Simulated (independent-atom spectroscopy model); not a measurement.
**DyRu3C: what X-rays and electrons would show**

What would one expect for DyRu3C? Wanted: its X-ray refractive index and its fluorescence spectrum.

Method: independent atoms, textbook formulas over atomic cross sections; no chemical shifts or fine structure; level and line energies, yields and scattering factors come from tables; computed with independent-atom spectroscopy model, version 2.

**1. Composition and density**

| Quantity | Value |
| --- | --- |
| formula | DyRu3C |
| density | 11.223 g/cm³ (from a DFT-relaxed cell) |
| molar mass | 477.72 g/mol |
| atoms per volume | 70.7 per nm³ |

| element | atoms (%) | mass (%) |
| --- | --- | --- |
| Dy | 20.0 | 34.0 |
| Ru | 60.0 | 63.5 |
| C | 20.0 | 2.5 |

**2. δ and β against photon energy**

Model: refractive index n = 1 - delta + i beta from Henke atomic scattering factors, independent atoms (rough under about 100 eV); 1/e length of the intensity, critical angle sqrt(2 delta) where beta is under 0.3 delta.

Given to the script:

```json
{
  "elements": ["Dy", "Ru", "C"],
  "counts": [1, 3, 1],
  "density": 11.223,
  "photon_energy": [91.84, 305.0, 524.9, 676.8, 894.0, 929.7, 1740.0, 2550.0, 5500.0]
}
```

Units: density in g/cm³, photon_energy in eV.

**3. XRF spectrum**

Model: primary fluorescence of a thick sample under monochromatic X-rays (Sherman equation, cascade cross sections of xraylib); no secondary enhancement or detector response; lines over 1 keV and 0.3 percent, close pairs merged; depth is the 1/e depth of the way in and out.

Given to the script:

```json
{
  "elements": ["Dy", "Ru", "C"],
  "counts": [1, 3, 1],
  "density": 11.223,
  "photon_energy": 17.479,
  "incidence_angle": 45,
  "take_off_angle": 45
}
```

Units: density in g/cm³, photon_energy in keV, incidence_angle in degrees, take_off_angle in degrees.

Before running it: what results should come out? Wanted: strongest fluorescence line; depth of that line.

**Answer**, as computed:

| quantity | value |
| --- | --- |
| δ, β at 5500.0 eV | 6.42e-05, 8.10e-06 |
| 1/e length at 5500.0 eV | 2.22 μm |
| critical angle there | 0.649° |
| strongest fluorescence line | Dy Lα1+2, 6.491 keV |
| depth of that line | 2.07 μm |

In words: The 1/e length at 5500.0 eV is 47 times that at 91.84 eV. In the fluorescence the strongest is Dy Lα1+2 at 6.491 keV; Dy gives 97 % of the summed signal with 20 % of the atoms. C shows nothing within the model's range and threshold. Bonding is absent from the model, so shifts and fine structure near edges are missing.
